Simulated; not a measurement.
## NbTeN, space group P4/nmm: an SCF with error handling

Computed with an electronic-structure code through its Python package.

The script, `robust.py`:
```python
"""Stop the SCF of NbTeN from a callback once the residual is small."""

import dft as az

FUNCTIONAL = "PBEsol"
SMEARING = "fixed"
K_SPACING = 0.44
ECUT = 450

xtal = (
    az.Lattice.from_parameters(3.584273, 3.584273, 9.546104, alpha=90.0, beta=90.0, gamma=90.0)
    .atom("Nb", (0.5, 0.0, 0.114375))
    .atom("Nb", (0.0, 0.5, 0.885625))
    .atom("Te", (0.5, 0.0, 0.698627))
    .atom("Te", (0.0, 0.5, 0.301373))
    .atom("N", (0.5, 0.5, 0.0))
    .atom("N", (0.0, 0.0, 0.0))
)

setup = (
    xtal.calculation()
    .functional(FUNCTIONAL)
    .occupations(SMEARING)
    .pseudopotentials("paw")
    .kpoints(spacing=K_SPACING)
    .basis(ECUT)
)

token = az.CancelToken()


def watch(event):
    if event["event"] == "scf_iter":
        row = event["data"]
        print(f"iteration {row['iter']:2d}  Harris-Foulkes {row['harris_foulkes_ev']:.5f} eV  residual {row['dr2_ev']:.2e} eV")
        if row["dr2_ev"] < 1e-2:
            token.cancel()


try:
    setup.session().plan().execute(on_event=watch, cancel=token)
    print("finished before the stop was seen")
except az.CancelledError:
    print("stopped by the token")
```

Output of `python robust.py`:
```text
iteration  1  Harris-Foulkes -23554.69056 eV  residual 1.86e-01 eV
RunWarning: iter 1: σ=0 fill of 34 bands saw a band overlap (occupied 11.3218 eV > unoccupied 11.1157 eV) — on an unconverged iterate often a transient of an unconverged empty band; one that stands at the close is told there (band_overlap_at_count); if the run fails to converge, the spectrum is likely genuinely metallic at σ=0 — use a smearing of finite width or the tetrahedron method (which not every kind of run takes: see the entry of scf.occupations.method in the input reference), with at [...]
iteration  2  Harris-Foulkes -23554.65425 eV  residual 4.76e-02 eV
iteration  3  Harris-Foulkes -23554.64769 eV  residual 2.80e-02 eV
iteration  4  Harris-Foulkes -23554.64585 eV  residual 1.43e-02 eV
iteration  5  Harris-Foulkes -23554.64465 eV  residual 1.37e-03 eV
stopped by the token
```
(Warnings from the package without file and line, shortened.)

Absolute energies stand on the zero of these potentials, so only differences at equal settings mean something. A total without «per atom» is that of the cell as typed. No spin polarisation was allowed. The structure comes from a database of computed cells and needn't be a stable or known phase. Hardware and time: 2.2 s on 1 thread of Intel(R) Xeon(R) Platinum 8488C (Sapphire Rapids), with other jobs on the host, peak memory 0.44 GiB.

(Lines on the test bed's own set-up are left out of the output.)
